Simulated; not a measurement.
# Te4Pt3 (001): surface energy and levels, part 3 of 3

The task, for Te4Pt3: cut the (001) surface, relax it and get its surface energy and levels.

DFT PBE+D3(BJ), scalar-relativistic, plane waves, PAW. Earlier steps stand in the parts before.

## Step 5: Relaxing the (001) slab

Contents of input.yaml:

```yaml
crystal:
  lattice:
    - [4.0051158821, 0.0, 0.0]
    - [-2.0025579411, 3.468532099, 0.0]
    - [0.0, 0.0, 35.7590250477]
  atoms:
    - { symbol: Te, position: [0.3333333333, 0.6666666667, 0.2097372619] }
    - { symbol: Pt, position: [0.0, 0.0, 0.2439224678] }
    - { symbol: Pt, position: [0.6666666667, 0.3333333333, 0.284446855] }
    - { symbol: Te, position: [0.3333333333, 0.6666666667, 0.3186320609] }
    - { symbol: Te, position: [0.0, 0.0, 0.388080459] }
    - { symbol: Pt, position: [0.6666666667, 0.3333333333, 0.42667813] }
    - { symbol: Te, position: [0.3333333333, 0.6666666667, 0.465275801] }
    - { symbol: Te, position: [0.0, 0.0, 0.534724199] }
    - { symbol: Pt, position: [0.6666666667, 0.3333333333, 0.568909405] }
    - { symbol: Pt, position: [0.3333333333, 0.6666666667, 0.6094337922] }
    - { symbol: Te, position: [0.0, 0.0, 0.6436189981] }
    - { symbol: Te, position: [0.6666666667, 0.3333333333, 0.7130673962] }
    - { symbol: Pt, position: [0.3333333333, 0.6666666667, 0.7516650672] }
    - { symbol: Te, position: [0.0, 0.0, 0.7902627381] }
basis:
  ecutwfc: 420
kpoints:
  mp_grid: { grid: [9, 9, 1] }
hamiltonian:
  xc: pbe
  dispersion: d3bj
scf:
  occupations: { method: gaussian, width: 0.1 }
output:
  forces: true
  eigenvalues: true
relax:
  adjacent_minimum: "off"
  f_tol: 0.02
  max_steps: 60
efield:
  axis: 3
  dipole_correction: true
```

On the command line:

```console
> dft run input.yaml --threads 2 --pin off --max-ram 5120MiB --backend cpu --events-out ev --progress --plain --runs-dir out
```

What it wrote:

```text
Warning: RAYON_NUM_THREADS=2 ignored (pool sized by the plan → 2); use --threads N
Engine: dft, x86_64-unknown-linux-gnu
Pseudopotentials: kind: paw
Pseudopotential: Te, paw, valence charge 16, recommended cutoff 420 eV (normal), Te.paw
Pseudopotential: Pt, paw, valence charge 18, recommended cutoff 420 eV (normal), Pt.paw
Functional definition: PBE
  parameter kappa = 0.804
  parameter beta = 0.06672455060314922
  exchange = pbe_x(kappa = kappa, mu = beta*pi^2/3)
  correlation = pbe_c(beta = beta)
Crystal: 14 atoms, lattice volume = 496.760 Å³
Basis set: ecut = 420 eV, 9791 PW (Γ), exchange–correlation on 54×54×480 points (8 copies of the dense FFT grid, shifted against one another)
Bands: 142, of which v1, the nominal top of the filled ones, is band 118 counted from 1 (117 counted from 0)
Symmetry: 6 space group operations
Space group: P3m1 (ITA 156), of the structure as read, at distance tolerance 7.9e-5 Å
k-points: 12 of 81 (time reversal used)
Non-local potential: Te, projectors of the file, l = 0: 2, l = 1: 2, l = 2: 2, l = 3: 2
Non-local potential: Pt, projectors of the file, l = 0: 3, l = 1: 2, l = 2: 2, l = 3: 1
PAW form: soft (Blöchl's): semilocal exchange-correlation on the pseudo side does not see the compensation charge
PAW one-centre angular grid: Te, 590 points (default); XC on 64 Gauss nodes
PAW one-centre angular grid: Pt, 590 points (default); XC on 64 Gauss nodes
Initial density: superposition of atomic densities (neutral atoms: chi_scale 0, normalization atom), corrected by the library's trained network
Initial wavefunctions: pseudopotential atomic-orbital guess
Functional: x = pbe(κ = 0.804, μ = 0.2195149727645171), c = pbe(β = 0.06672455060314922)
SCF iter   1: F=—  HF=-130990.014131 eV  |F-HF|=—  |Δ(HF+E_count)|=         —  Δρ=2.72e-3  dr2=1.03e-1  ethr=1.77e-3  p=0.007 e·Å  D=2.40e-3 V/Å  ΔV_dip=-0.09 eV  dr2_dipole=4.43e-3  V_vac-E_F(+/−)=4.48/4.56 eV  ⟨swp⟩=7.8  Hψ=6897  notcnv=0  defer=83
efield: sawtooth ramp at fractional position 0.9500 (placed from the atoms, in the widest stretch of the axis that holds none; the zero of the levels goes with the place), width 0.1000; the density the first Hamiltonian is built on has a dipole p = 0.007 e·Å; the dipole correction subtracts the counter field D = 2.40e-3 V/Å, which shifts the + side's vacuum level by -0.09 eV against the − side's; the planar-averaged density in the ramp window peaks in size at 2.7e-5 e/Å³
preconditioner: auto → LDOS  [metal: Δε(μ)=0.081 eV  Ē_g=8.601 eV  σ=0.100 eV  W_gap=0.42  n_scr=140 (ndim 8)  ℏωp=17.3 eV  f_vac=0.342  D(μ)=3.39/eV (n_scr^D=12)  β→1.0]
SCF iter   2: F=—  HF=-130990.012088 eV  |F-HF|=—  |Δ(HF+E_count)|=   2.04e-3  Δρ=2.03e-3  dr2=6.69e-2  ethr=4.36e-5  p=0.006 e·Å  D=2.23e-3 V/Å  ΔV_dip=-0.08 eV  dr2_dipole=4.94e-3  V_vac-E_F(+/−)=4.49/4.57 eV  ⟨swp⟩=2.2  Hψ=3154  notcnv=0  defer=177
SCF iter   3: F=—  HF=-130990.001087 eV  |F-HF|=—  |Δ(HF+E_count)|=   1.10e-2  Δρ=8.02e-4  dr2=1.01e-2  ethr=2.84e-5  p=0.002 e·Å  D=6.65e-4 V/Å  ΔV_dip=-0.02 eV  dr2_dipole=9.92e-4  V_vac-E_F(+/−)=4.54/4.57 eV  ⟨swp⟩=2.0  Hψ=2660  notcnv=0  defer=177
SCF iter   4: F=—  HF=-130989.999706 eV  |F-HF|=—  |Δ(HF+E_count)|=   1.38e-3  Δρ=2.09e-4  dr2=8.45e-4  ethr=4.28e-6  p=0.005 e·Å  D=1.69e-3 V/Å  ΔV_dip=-0.06 eV  dr2_dipole=9.29e-5  V_vac-E_F(+/−)=4.50/4.56 eV  ⟨swp⟩=2.0  Hψ=2179  notcnv=0  defer=177
SCF iter   5: F=—  HF=-130990.000035 eV  |F-HF|=—  |Δ(HF+E_count)|=   3.29e-4  Δρ=6.91e-5  dr2=4.68e-5  ethr=3.58e-7  p=0.004 e·Å  D=1.29e-3 V/Å  ΔV_dip=-0.05 eV  dr2_dipole=9.59e-10  V_vac-E_F(+/−)=4.51/4.56 eV  ⟨swp⟩=2.1  Hψ=2140  notcnv=0  defer=144
iter 6 did not close the SCF: its close was put off until two iterations running show no level that it waits for move by more than its bar (scf_convergence_deferred on its scf_iter line)
SCF iter   6: F=-130990.000045 eV  HF=-130990.000045 eV  |F-HF|=3.49e-7  |Δ(HF+E_count)|=   9.91e-6  Δρ=2.50e-5  dr2=4.17e-6  ethr=4.24e-9  p=0.004 e·Å  D=1.29e-3 V/Å  ΔV_dip=-0.05 eV  dr2_dipole=2.96e-7  V_vac-E_F(+/−)=4.51/4.55 eV  ⟨swp⟩=16.6  Hψ=9561  notcnv=0
iter 7 did not close the SCF: its close was put off until two iterations running show no level that it waits for move by more than its bar (scf_convergence_deferred on its scf_iter line)
SCF iter   7: F=-130990.000046 eV  HF=-130990.000047 eV  |F-HF|=1.30e-6  |Δ(HF+E_count)|=   2.37e-6  Δρ=1.51e-5  dr2=2.02e-6  ethr=1.77e-9  p=0.003 e·Å  D=1.22e-3 V/Å  ΔV_dip=-0.04 eV  dr2_dipole=7.67e-9  V_vac-E_F(+/−)=4.51/4.55 eV  ⟨swp⟩=5.8  Hψ=6067  notcnv=0
SCF iter   8: F=-130990.000047 eV  HF=-130990.000047 eV  |F-HF|=4.81e-8  |Δ(HF+E_count)|=   8.99e-8  Δρ=3.73e-6  dr2=6.09e-8  ethr=8.55e-10  p=0.003 e·Å  D=1.23e-3 V/Å  ΔV_dip=-0.04 eV  dr2_dipole=6.38e-10  V_vac-E_F(+/−)=4.51/4.55 eV  ⟨swp⟩=5.4  Hψ=5600  notcnv=0
SCF 1 converged in 8 iterations: F = -130990.000047 eV  dr2 = 6.09e-8
relax step   1: F+E_penalty+E_count = -130990.00004744 eV  Δ(F+E_penalty+E_count) = +0.000e0 eV  max|allowed force component| = 1.056e-1 eV/Å  Δτ_max = 0.0000 Å  (8 SCF iters, dr2 threshold 1.00e-5 eV, accepted)
[... 17 lines left out ...]
relax step   2: F+E_penalty+E_count = -130989.96539666 eV  Δ(F+E_penalty+E_count) = +3.465e-2 eV  max|allowed force component| = 3.806e-1 eV/Å  Δτ_max = 0.0923 Å  (9 SCF iters, dr2 threshold 6.97e-7 eV, rejected (line search))
[... 12 lines left out ...]
relax step   3: F+E_penalty+E_count = -130990.00136036 eV  Δ(F+E_penalty+E_count) = -1.313e-3 eV  max|allowed force component| = 2.171e-2 eV/Å  Δτ_max = 0.0193 Å  (9 SCF iters, accepted)
[... 9 lines left out ...]
relax step   4: F+E_penalty+E_count = -130990.00148415 eV  Δ(F+E_penalty+E_count) = -1.238e-4 eV  max|allowed force component| = 2.367e-3 eV/Å  Δτ_max = 0.0071 Å  (6 SCF iters, accepted)
SCF converged after 6 iterations
Free energy (F): -130990.001484 eV
Harris-Foulkes:  -130990.001484 eV  (|F-HF|=8.13e-9)
Internal energy: -130989.984194 eV  (E = F + TS)
E sigma→0 (E₀):  -130989.992839 eV
Entropy (-TS):   -0.017291 eV (-1.235 meV/atom)
Fermi energy:    7.780903 eV
Dipole field:    D = 0.001275 V/Å  (p = 0.003500 e·Å, saw-weighted, corrected)
Work function:   Φ+ = 4.5094 eV   Φ− = 4.5550 eV
Levels:          The Fermi level and band energies are counted from a zero that moves with the ramp; work functions are not
--- Per-component energies (eV) ---
  E_band       = -4738.750148
  E_kinetic    = 5283.060923
  E_local      = -300474.483326  (includes V_loc(G=0)·N_el)
  E_nonlocal   = -1285.932433
  E_hartree    = 149587.319412
  E_xc         = -2570.737799
  E_vxc        = -2657.995383  (∫ρ·V_xc dr)
  E_paw        = -94026.778584  (= ΣΔE_a)
  E_vpaw       = -4778.051768  (= ΣTr[D̂ρ^β])
  E_aug_tail   = -0.000169  (compensation charges beyond the density's cutoff)
  E_efield     = 0.000002  (sawtooth field / dipole correction)
  E_vefield    = 0.048094  (∫n·V_field dr)
  E_ewald      = 112504.962102
  E_disp       = -7.394321  (pairwise vdW)
  E_smearing   = -0.017291  (= −TS)
  E_closure    = -0.000000  (closes the sum)
  Σ components = -130990.001484   (vs F -130990.001484, Δ=0.00e0)
--- Forces (eV/Å), atoms counted from 1 ---
  atom   1  Te    -0.00000000     0.00000000    -0.00045841
  atom   2  Pt     0.00000000     0.00000000    -0.00060536
  atom   3  Pt    -0.00000000    -0.00000000    -0.00004214
  atom   4  Te     0.00000000     0.00000000     0.00205273
  atom   5  Te    -0.00000000    -0.00000000    -0.00170438
  atom   6  Pt    -0.00000000    -0.00000000     0.00032863
  atom   7  Te     0.00000000     0.00000000    -0.00057323
  atom   8  Te    -0.00000000     0.00000000    -0.00043275
  atom   9  Pt     0.00000000     0.00000000    -0.00114033
  atom  10  Pt    -0.00000000    -0.00000000     0.00075185
  atom  11  Te     0.00000000     0.00000000     0.00110837
  atom  12  Te    -0.00000000    -0.00000000    -0.00117064
  atom  13  Pt    -0.00000000    -0.00000000     0.00236651
  atom  14  Te     0.00000000     0.00000000    -0.00048601
  max |Σ_I F_I| component: 5.15e-6 eV/Å
--- Band table (eV; the first three rows and the last of 12) ---
  k-point 0: bands = ["-91.1904", "-91.1352", "-90.5838", "-90.5667", "-90.5617", "-90.5158", "-45.4379", "-45.4379", "-45.3912", "-45.3912", "-45.3691", "-45.3212", "-44.9360", "-44.9360", "-44.9069", "-44.9069", "-44.8052", "-44.8052", "-44.7680", "-44.7680", "-44.7551", "-44.7187", "-44.6609", "-44.6224", "-29.6184", "-29.6184", "-29.6093", "-29.6093", "-29.6021", "-29.6021", "-29.5998", "-29.5957", "-29.5957", "-29.5920", "-29.5920", "-29.5873", "-29.5853", "-29.5798", "-29.5798", "-29.5781", "-29.5781", "-29.5736", "-29.5709", "-29.5709", "-29.5695", "-29.5694", "-29.5687", "-29.5687", "-29.5668", "-29.5668", "-29.5652", "-29.5652", "-29.5611", "-29.5611", "-29.4018", "-29.4018", "-29.3797", "-29.3797", "-29.3445", "-29.3445", "-29.3412", "-29.3412", "-29.3267", "-29.3222", "-5.8816", "-5.7018", "-5.2659", "-4.9004", "-4.5870", "-4.2542", "-3.3711", "-3.2068", "1.1893", "1.6803", "2.2992", "2.3607", "2.3607", "2.3923", "2.3923", "2.4271", "2.4271", "2.4547", "2.4547", "2.9008", "2.9749", "2.9749", "3.0566", "3.0566", "3.2295", "3.5203", "4.2111", "4.2111", "4.2170", "4.2170", "4.7639", "4.7639", "4.8375", "4.8375", "5.5333", "5.6884", "5.8751", "5.8751", "5.9312", "5.9312", "6.0707", "6.1297", "6.2713", "6.8764", "7.1455", "7.1455", "7.3219", "7.3219", "7.7737", "8.4408", "8.4408", "8.6014", "8.6627", "8.6627", "9.3617", "9.3617", "9.7326", "9.7326", "9.9417", "10.1794", "10.1794", "10.4026", "10.4026", "10.4702", "11.2520", "11.4225", "11.6905", "11.9701", "12.2093", "12.5871", "12.9310", "13.0201", "13.3254", "13.5726", "13.5842", "13.5842", "13.7129", "13.7581"]
[... 3 lines left out ...]
--- Relaxed structure (4 steps of the walk, 3 accepted, 0 SCFs on fresh bases) ---
  F+E_penalty+E_count = -130990.00148415 eV   max|allowed force component| = 2.367e-3 eV/Å
  atoms:
    - { symbol: Te, position: [0.3333333333333334, 0.666666666666667, 0.20980594170526934] }
    - { symbol: Pt, position: [-2.899587222858091e-17, 1.8692530514125756e-17, 0.24404564244525898] }
    - { symbol: Pt, position: [0.6666666666666667, 0.3333333333333334, 0.2845907444226119] }
    - { symbol: Te, position: [0.3333333333333334, 0.666666666666667, 0.31900145024839077] }
    - { symbol: Te, position: [-2.9234050675366335e-17, 1.8692530514125756e-17, 0.3878432103069559] }
    - { symbol: Pt, position: [0.6666666666666667, 0.3333333333333334, 0.4265831439913021] }
    - { symbol: Te, position: [0.3333333333333334, 0.666666666666667, 0.46524334913577603] }
    - { symbol: Te, position: [-2.9100660078600485e-17, 1.8692530514125753e-17, 0.5346888035175779] }
    - { symbol: Pt, position: [0.6666666666666667, 0.3333333333333334, 0.5689030053521953] }
    - { symbol: Pt, position: [0.3333333333333334, 0.666666666666667, 0.6093967060864084] }
    - { symbol: Te, position: [-2.9126479488428896e-17, 1.8692530514125756e-17, 0.6435445314169341] }
    - { symbol: Te, position: [0.6666666666666667, 0.3333333333333334, 0.7129029253830258] }
    - { symbol: Pt, position: [0.3333333333333334, 0.666666666666667, 0.7514694135509706] }
    - { symbol: Te, position: [-2.8962929146330704e-17, 1.8692530514125756e-17, 0.7904357638373243] }
```

Run time: 4.1 min. Hardware: 2 threads of Intel Xeon at 2.70GHz, shared host; peak memory 1.4 GiB.

The steps of the relaxation:

```csv
step,energy from step 1 (eV/cell),largest force component (eV/Å)
1,0.0000,0.1056
2,0.0346,0.3806
3,-0.0013,0.0217
4,-0.0014,0.0024
```

Step 1 is the start. Step 2 was tried and not accepted.

This gives work function 4.51 eV (top face), 4.55 eV (bottom face).

Plane-averaged electrostatic potential energy of an electron across the slab, counted from the Fermi level:

z (Å), V (eV) and a bar:
```
     1.79       4.56 ##############################
     2.38       4.56 ##############################
     2.98       4.56 ##############################
     3.87       4.55 ##############################
     4.47       4.54 ##############################
     5.07       4.49 ##############################
     5.66       4.23 #############################
     6.26       2.90 ###########################
     7.15      -1.05 ###################
     7.75      -1.88 ##################
     8.34     -10.97 #
     8.94      -9.86 ###
     9.54      -6.21 ##########
    10.43     -11.31 
    11.03      -4.23 ##############
    11.62      -0.32 #####################
    12.22      -1.32 ###################
    12.81       0.62 #######################
    13.71       0.01 #####################
    14.30      -3.85 ##############
    14.90     -10.20 ##
    15.50     -10.82 #
    16.09      -5.47 ###########
    16.99      -1.26 ###################
    17.58      -0.16 #####################
    18.18      -0.17 #####################
    18.77      -1.26 ###################
    19.67      -7.56 #######
    20.26     -11.33 
    20.86      -7.07 ########
    21.46      -8.84 #####
    22.05     -11.45 
    22.95      -0.14 #####################
    23.54      -2.18 #################
    24.14       0.99 #######################
    24.73      -1.70 ##################
    25.33      -0.01 #####################
    26.22      -7.99 ######
    26.82     -11.39 
    27.42      -8.83 #####
    28.01      -1.36 ###################
    28.61      -1.06 ###################
    29.50       2.77 ###########################
    30.10       4.16 #############################
    30.69       4.44 ##############################
    31.29       4.49 ##############################
    31.89       4.51 ##############################
    32.78       4.51 ##############################
    33.38       4.51 ##############################
    33.97       4.51 ##############################
```

## Step 6: Surface energy and levels of (001)

γ = (E_slab − N E_bulk) / (2A); here N = 14 and A = 13.89 Å².

|  | as cut | relaxed |
| --- | --- | --- |
| surface energy, mean of both faces | 0.48 J/m² | 0.48 J/m² |
| work function | 4.51 eV (top face), 4.55 eV (bottom face) | 4.51 eV (top face), 4.55 eV (bottom face) |
| dipole along +c (e·Å/cell) | 0.003 | 0.004 |

How the layers moved (bottom to top):

| plane | atoms | spacing to the next, as cut (Å) | relaxed (Å) | change (%) | rumpling (Å) |
| --- | --- | --- | --- | --- | --- |
| 1 | Te | 1.222 | 1.224 | +0.2 | 0.000 |
| 2 | Pt | 1.449 | 1.450 | +0.1 | 0.000 |
| 3 | Pt | 1.222 | 1.230 | +0.7 | 0.000 |
| 4 | Te | 2.483 | 2.462 | -0.9 | 0.000 |
| 5 | Te | 1.380 | 1.385 | +0.4 | 0.000 |
| 6 | Pt | 1.380 | 1.382 | +0.2 | 0.000 |
| 7 | Te | 2.483 | 2.483 | 0.0 | 0.000 |
| 8 | Te | 1.222 | 1.223 | +0.1 | 0.000 |
| 9 | Pt | 1.449 | 1.448 | -0.1 | 0.000 |
| 10 | Pt | 1.222 | 1.221 | -0.1 | 0.000 |
| 11 | Te | 2.483 | 2.480 | -0.1 | 0.000 |
| 12 | Te | 1.380 | 1.379 | -0.1 | 0.000 |
| 13 | Pt | 1.380 | 1.393 | +1.0 | 0.000 |
| 14 | Te |  |  |  | 0.000 |

## Step 7: Results

This closing draws on all 3 parts.

```
                                 quantity                                      value
surface energy, (001), cut with Te on top                                  0.48 J/m²
 work function, (001), cut with Te on top  4.51 eV (top face), 4.55 eV (bottom face)
```

What this shows: On (001) the top spacing expands by 1.0 %, and relaxation gains 0.001 J/m² a face. Spin-orbit coupling is left out for Pt, Te.
